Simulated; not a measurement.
# Li3VGa3: one candidate of a structure search, part 3 of 3

Where does this trial cell of Li3VGa3 go when cell and atoms are let free?

DFT PBE, scalar-relativistic, plane waves, PAW. Earlier steps stand in the parts before.

### 5 Changed: ecutwfc 200 eV

input.yaml

```yaml
crystal:
  lattice:
    - [5.0647422747, 0.0, 0.0]
    - [0.0, 5.0647422747, 0.0]
    - [0.0, 0.0, 5.0647422747]
  atoms:
    - { symbol: Li, position: [0.0, 0.5, 0.5] }
    - { symbol: Li, position: [0.5, 0.0, 0.5] }
    - { symbol: Li, position: [0.5, 0.5, 0.0] }
    - { symbol: V, position: [0.5, 0.5, 0.5], spin: 2.97 }
    - { symbol: Ga, position: [0.0, 0.0, 0.5] }
    - { symbol: Ga, position: [0.5, 0.0, 0.0] }
    - { symbol: Ga, position: [0.0, 0.5, 0.0] }
basis:
  ecutwfc: "200 eV"
kpoints:
  mp_grid: { grid: [8, 8, 8] }
hamiltonian:
  xc: pbe
scf:
  occupations: { method: gaussian, width: 0.1 }
output:
  forces: true
  eigenvalues: true
  stress: true
magnetization:
  spin_polarized: true
```

Command:

```bash
> dft run input.yaml --threads 1 --pin off --max-ram 2560MiB --backend cpu --events-out ev --progress --plain --runs-dir out
```

What it wrote:

```text
Warning: basis.ecutwfc = 200 eV is below the records' recommended 420 eV, and the density's cutoff is lower with it unless basis.ecutrho_ratio is high enough to keep the records' density cutoff: compare with a run at a higher cutoff
Warning: RAYON_NUM_THREADS=1 ignored (pool sized by the plan → 1); use --threads N
Engine: dft, x86_64-unknown-linux-gnu
Pseudopotentials: kind: paw
Pseudopotential: Li, paw, valence charge 3, recommended cutoff 420 eV (normal), Li.paw
Pseudopotential: V, paw, valence charge 13, recommended cutoff 420 eV (normal), V.paw
Pseudopotential: Ga, paw, valence charge 13, recommended cutoff 420 eV (normal), Ga.paw
Functional definition: PBE
  parameter kappa = 0.804
  parameter beta = 0.06672455060314922
  exchange = pbe_x(kappa = kappa, mu = beta*pi^2/3)
  correlation = pbe_c(beta = beta)
Crystal: 7 atoms, lattice volume = 129.919 Å³
Basis set: ecut = 200 eV, 847 PW (Γ), exchange–correlation on 48×48×48 points (8 copies of the dense FFT grid, shifted against one another)
Bands: 39, of which v1, the nominal top of the filled ones, is band 31 counted from 1 (30 counted from 0)
Symmetry: 48 space group operations
Space group: Pm-3m (ITA 221), of the structure as read, at distance tolerance 5.1e-5 Å
Magnetic group: BNS 221.92 (UNI 1594), of the structure as read, at distance tolerance 5.1e-5 Å
k-points: 35 of 512
Non-local potential: Li, projectors of the file, l = 0: 3, l = 1: 2, l = 2: 1
Non-local potential: V, projectors of the file, l = 0: 3, l = 1: 2, l = 2: 3, l = 3: 1
Non-local potential: Ga, projectors of the file, l = 0: 2, l = 1: 2, l = 2: 3, l = 3: 1
PAW form: soft (Blöchl's): semilocal exchange-correlation on the pseudo side does not see the compensation charge
PAW one-centre angular grid: Li, 110 points (default); XC on 64 Gauss nodes
PAW one-centre angular grid: V, 590 points (default); XC on 64 Gauss nodes
PAW one-centre angular grid: Ga, 590 points (default); XC on 64 Gauss nodes
Initial density: superposition of atomic densities (chi_scale 0.1, normalization cell, long waves kept (reshape's long-wave potential 0.02 eV rms))
Starting moments: Σ|m| = 2.97 μB on 1 of 7 sites
Initial wavefunctions: pseudopotential atomic-orbital guess
Functional: x = pbe(κ = 0.804, μ = 0.2195149727645171), c = pbe(β = 0.06672455060314922)
SCF iter   1: F=—  HF=-14849.334228 eV  |F-HF|=—  |Δ(HF+E_count)|=         —  Δρ=3.76e-2 (↑3.76e-2 ↓3.23e-2)  dr2=9.83e0  dr2_m=8.71e-2  M=3.227 μB ∫|m|=3.531 μB  β_m=0.30  ethr=3.10e-3  ⟨swp⟩=6.3  Hψ=9811  notcnv=0
Mixer restart at iter 1: flushing history
preconditioner: auto → Kerker (q_TF=auto, 2.405 Å⁻¹)  [metal: Δε(μ)=0.008 eV  Ē_g=10.901 eV  σ=0.100 eV  W_gap=0.05  n_scr=26 (ndim 8)  ℏωp=22.3 eV  f_vac=0.005  D(μ)=4.84/eV (n_scr^D=32)]
spin=Collinear: Kerker preconditioning applied to the charge; magnetization (m = ρ↑ − ρ↓) channel mixes plain (no charge-response kernel on spin).
SCF iter   2: F=—  HF=-14842.441325 eV  |F-HF|=—  |Δ(HF+E_count)|=    6.89e0  Δρ=2.27e-2 (↑2.27e-2 ↓1.42e-2)  dr2=5.34e0  dr2_m=6.84e-2  M=3.503 μB ∫|m|=3.857 μB  β_m=0.49  ethr=3.10e-3  ⟨swp⟩=2.0  Hψ=5384  notcnv=0  defer=146
SCF iter   3: F=—  HF=-14840.667027 eV  |F-HF|=—  |Δ(HF+E_count)|=    1.77e0  Δρ=1.37e-2 (↑1.37e-2 ↓9.15e-3)  dr2=1.94e0  dr2_m=1.65e-2  M=3.731 μB ∫|m|=4.181 μB  β_m=0.69  ethr=3.10e-3  ⟨swp⟩=2.6  Hψ=4907  notcnv=0  defer=146
SCF iter   4: F=—  HF=-14840.205428 eV  |F-HF|=—  |Δ(HF+E_count)|=   4.62e-1  Δρ=1.10e-2 (↑1.10e-2 ↓3.31e-3)  dr2=2.19e-1  dr2_m=3.78e-2  M=3.688 μB ∫|m|=4.125 μB  β_m=0.84  ethr=3.10e-3  ⟨swp⟩=2.3  Hψ=3991  notcnv=0  defer=150
SCF iter   5: F=—  HF=-14840.333796 eV  |F-HF|=—  |Δ(HF+E_count)|=   1.28e-1  Δρ=2.49e-3 (↑2.49e-3 ↓1.75e-3)  dr2=4.49e-2  dr2_m=1.05e-3  M=3.676 μB ∫|m|=4.101 μB  β_m=0.81  ethr=3.59e-4  ⟨swp⟩=2.4  Hψ=5338  notcnv=0  defer=152
SCF iter   6: F=—  HF=-14840.321711 eV  |F-HF|=—  |Δ(HF+E_count)|=   1.21e-2  Δρ=1.17e-3 (↑1.17e-3 ↓9.92e-4)  dr2=1.18e-2  dr2_m=1.15e-4  M=3.646 μB ∫|m|=4.079 μB  β_m=0.90  ethr=7.35e-5  ⟨swp⟩=1.6  Hψ=2882  notcnv=0  defer=148
SCF iter   7: F=—  HF=-14840.319088 eV  |F-HF|=—  |Δ(HF+E_count)|=   2.62e-3  Δρ=1.72e-3 (↑1.72e-3 ↓2.80e-4)  dr2=6.03e-3  dr2_m=9.30e-4  M=3.654 μB ∫|m|=4.091 μB  β_m=0.95  ethr=1.93e-5  ⟨swp⟩=2.0  Hψ=3337  notcnv=0  defer=148
SCF iter   8: F=—  HF=-14840.320006 eV  |F-HF|=—  |Δ(HF+E_count)|=   9.18e-4  Δρ=2.01e-4 (↑2.01e-4 ↓8.91e-5)  dr2=1.11e-4  dr2_m=1.20e-5  M=3.643 μB ∫|m|=4.083 μB  β_m=0.98  ethr=9.89e-6  ⟨swp⟩=2.0  Hψ=3106  notcnv=0  defer=148
SCF iter   9: F=—  HF=-14840.320064 eV  |F-HF|=—  |Δ(HF+E_count)|=   5.82e-5  Δρ=6.71e-5 (↑6.71e-5 ↓2.91e-5)  dr2=1.34e-5  dr2_m=1.14e-6  M=3.643 μB ∫|m|=4.084 μB  β_m=0.99  ethr=1.81e-7  ⟨swp⟩=2.0  Hψ=3352  notcnv=0  defer=148
SCF iter  10: F=—  HF=-14840.320506 eV  |F-HF|=—  |Δ(HF+E_count)|=   4.42e-4  Δρ=2.41e-5 (↑2.41e-5 ↓1.03e-5)  dr2=1.73e-6  dr2_m=1.56e-7  M=3.643 μB ∫|m|=4.085 μB  β_m=0.99  ethr=2.20e-8  ⟨swp⟩=2.1  Hψ=4841  notcnv=0  defer=148
SCF iter  11: F=—  HF=-14840.320507 eV  |F-HF|=—  |Δ(HF+E_count)|=   7.59e-7  Δρ=1.14e-5 (↑1.14e-5 ↓2.74e-6)  dr2=3.51e-7  dr2_m=4.40e-8  M=3.643 μB ∫|m|=4.086 μB  β_m=1.00  ethr=2.83e-9  ⟨swp⟩=2.0  Hψ=3226  notcnv=0  defer=148
SCF iter  12: F=—  HF=-14840.320507 eV  |F-HF|=—  |Δ(HF+E_count)|=   1.60e-8  Δρ=7.69e-7 (↑7.69e-7 ↓6.27e-7)  dr2=1.73e-9  dr2_m=2.13e-10  M=3.643 μB ∫|m|=4.085 μB  β_m=1.00  ethr=5.75e-10  ⟨swp⟩=2.0  Hψ=3094  notcnv=0  defer=148
SCF iter  13: F=-14840.320507 eV  HF=-14840.320507 eV  |F-HF|=4.18e-11  |Δ(HF+E_count)|=   1.94e-9  Δρ=3.44e-7 (↑3.44e-7 ↓2.43e-7)  dr2=3.86e-10  dr2_m=4.12e-11  M=3.643 μB ∫|m|=4.085 μB  ethr=2.84e-12  ⟨swp⟩=5.8  Hψ=10004  notcnv=0
SCF 1 converged in 13 iterations: F = -14840.320507 eV  dr2 = 3.86e-10
SCF converged after 13 iterations
Magnetization: 3.6432 μB (32.3216 up, 28.6784 down)
Absolute magnetization: 4.0860 μB (∫|ρ↑−ρ↓|, with the PAW one-centre terms)
Spin contamination: 0.2608 ħ² per cell (⟨S²⟩ above its minimum at these occupations)
Per-site moments (μB) at R_I (Å): [(0.0543567197696111, 1.0446030941568751), (0.054356719769611934, 1.0446030941568751), (0.054356719769611594, 1.0446030941568751), (2.842582020936674, 1.0446030941568751), (-0.018667524644421455, 1.0446030941568751), (-0.018667524644421687, 1.0446030941568751), (-0.018667524644421507, 1.0446030941568751)]
Free energy (F): -14840.320507 eV
Harris-Foulkes:  -14840.320507 eV  (|F-HF|=4.18e-11)
Internal energy: -14840.301007 eV  (E = F + TS)
E sigma→0 (E₀):  -14840.310757 eV
Entropy (-TS):   -0.019500 eV (-2.786 meV/atom)
Fermi energy:    6.058678 eV
--- Per-component energies (eV) ---
  E_band       = -880.203257
  E_kinetic    = 782.571854
  E_local      = -7881.597359  (includes V_loc(G=0)·N_el)
  E_nonlocal   = 1269.054289
  E_hartree    = 3554.295208
  E_xc         = -371.109483
  E_vxc        = -380.868544  (∫ρ·V_xc dr)
  E_paw        = -7271.363850  (= ΣΔE_a)
  E_vpaw       = -1777.841878  (= ΣTr[D̂ρ^β])
  E_aug_tail   = -0.111698  (compensation charges beyond the density's cutoff)
  E_ewald      = -4922.039967
  E_smearing   = -0.019500  (= −TS)
  E_closure    = 0.000000  (closes the sum)
  Σ components = -14840.320507   (vs F -14840.320507, Δ=0.00e0)
--- Forces (eV/Å), atoms counted from 1 ---
  atom   1  Li     0.00000000    -0.00000000     0.00000000
  atom   2  Li     0.00000000    -0.00000000     0.00000000
  atom   3  Li     0.00000000     0.00000000     0.00000000
  atom   4  V      0.00000000    -0.00000000    -0.00000000
  atom   5  Ga     0.00000000    -0.00000000    -0.00000000
  atom   6  Ga     0.00000000    -0.00000000    -0.00000000
  atom   7  Ga     0.00000000    -0.00000000     0.00000000
  max |Σ_I F_I| component: 2.13e-28 eV/Å
--- Stress (GPa, compression-positive) ---
        0.044352       0.000000       0.000000
        0.000000       0.044352       0.000000
        0.000000       0.000000       0.044352
  P = ⅓ Tr σ = 0.0444 GPa (0.444 kbar)
--- Band table (eV; the first three rows and the last of 70) ---
  k-point 0 ↑: bands = ["-60.4347", "-40.2767", "-40.2767", "-40.1838", "-33.7669", "-33.7669", "-33.7669", "-13.0131", "-13.0131", "-13.0131", "-12.9741", "-12.9741", "-12.9741", "-12.9127", "-12.8167", "-12.8167", "-12.7391", "-12.3811", "-12.3811", "-12.3564", "-12.3564", "-12.3564", "-1.8818", "1.9234", "1.9234", "3.9407", "3.9407", "3.9407", "5.5583", "5.5583", "5.5583", "5.6659", "5.6659", "6.3245", "7.5210", "7.5210", "7.5210", "9.6402", "9.6402"]
  k-point 1 ↑: bands = ["-60.4178", "-40.2579", "-40.2578", "-40.1968", "-33.7260", "-33.7260", "-33.7149", "-12.9329", "-12.8644", "-12.8322", "-12.8322", "-12.8087", "-12.7839", "-12.7839", "-12.7669", "-12.7183", "-12.6972", "-12.5351", "-12.4884", "-12.4884", "-12.3896", "-12.3379", "-1.8116", "1.5574", "1.9342", "3.9987", "3.9987", "4.1247", "5.5531", "5.5842", "5.5842", "5.6220", "5.6867", "6.6825", "7.5318", "7.5318", "7.6874", "9.3666", "9.4589"]
  k-point 2 ↑: bands = ["-60.4332", "-40.2560", "-40.2517", "-40.2368", "-33.7687", "-33.7568", "-33.7568", "-12.9310", "-12.8549", "-12.8402", "-12.8384", "-12.8384", "-12.8030", "-12.8030", "-12.7911", "-12.7365", "-12.7325", "-12.6513", "-12.6372", "-12.6345", "-12.6345", "-12.4726", "-1.5993", "0.8368", "1.9541", "4.1343", "4.1343", "4.3415", "5.2469", "5.4552", "5.4552", "5.5898", "5.6405", "7.4125", "7.4125", "7.6501", "8.0070", "8.8351", "9.3314"]
  k-point 34 ↓: bands = ["-57.6877", "-40.2217", "-40.2217", "-40.2217", "-30.9610", "-30.9610", "-30.9610", "-12.8589", "-12.8589", "-12.8589", "-12.8415", "-12.8415", "-12.8415", "-12.6779", "-12.6694", "-12.6694", "-12.6694", "-12.6543", "-12.6543", "-12.6170", "-12.6170", "-12.6170", "0.2810", "0.2810", "0.2810", "3.8909", "4.1876", "4.1876", "4.1876", "5.0678", "7.8181", "7.8181", "8.4099", "8.4099", "8.4099", "11.0178", "11.0178", "11.0178", "11.8167"]
```

Run time: 5.5 s. Hardware: 1 thread of Intel Xeon 6975P-C (Granite Rapids), shared host; peak memory 0.41 GiB.

| run | ending | energy change | pressure (GPa) | gap (eV) | abs. moment (μB) | force (eV/Å) | cycles | time |
| --- | --- | --- | --- | --- | --- | --- | --- | --- |
| step 4 | converged | 0 | 0.0 | 0.00 | 3.98 | 0.00 | - | 68 s |
| variant | converged | +4.58 eV/atom | 0.0 | 0.00 | 4.09 | 0.00 | 13 | 5.5 s |

Changing the cutoff moves the energy by +4.58 eV/atom, and the absolute moment goes from 3.98 to 4.09 μB. The lower cutoff gives the higher energy: the smaller basis describes the state less well. The log warns that the cutoff is under what these potentials recommend, so the shift is basis error. These settings are too coarse to quote as the system's properties.

### 6 Results

The summary covers parts 1 to 3. Changes of volume or cell count from the first structure of part 1.

```
                              quantity                                                                      value
symmetry at the end (tolerance 0.05 Å)                                                space group Pm-3m (No. 221)
                     conventional cell  a = 5.065 Å, b = 5.065 Å, c = 5.065 Å, α = 90.00°, β = 90.00°, γ = 90.00°
                                volume                                                              18.56 Å³/atom
              energy over the elements                                                              +0.46 eV/atom
                       gap on the mesh                                                               none (metal)
                          total moment                                                               3.46 μB/cell
```

The space group Pm-3m (No. 221) is kept, and the volume per atom grows by 16.7 % from the first guess. The formation energy is positive, so the separate elements lie lower. No finished test with a distortion of lower symmetry is shown, so the end may be a saddle point. Other magnetic orders were not searched.
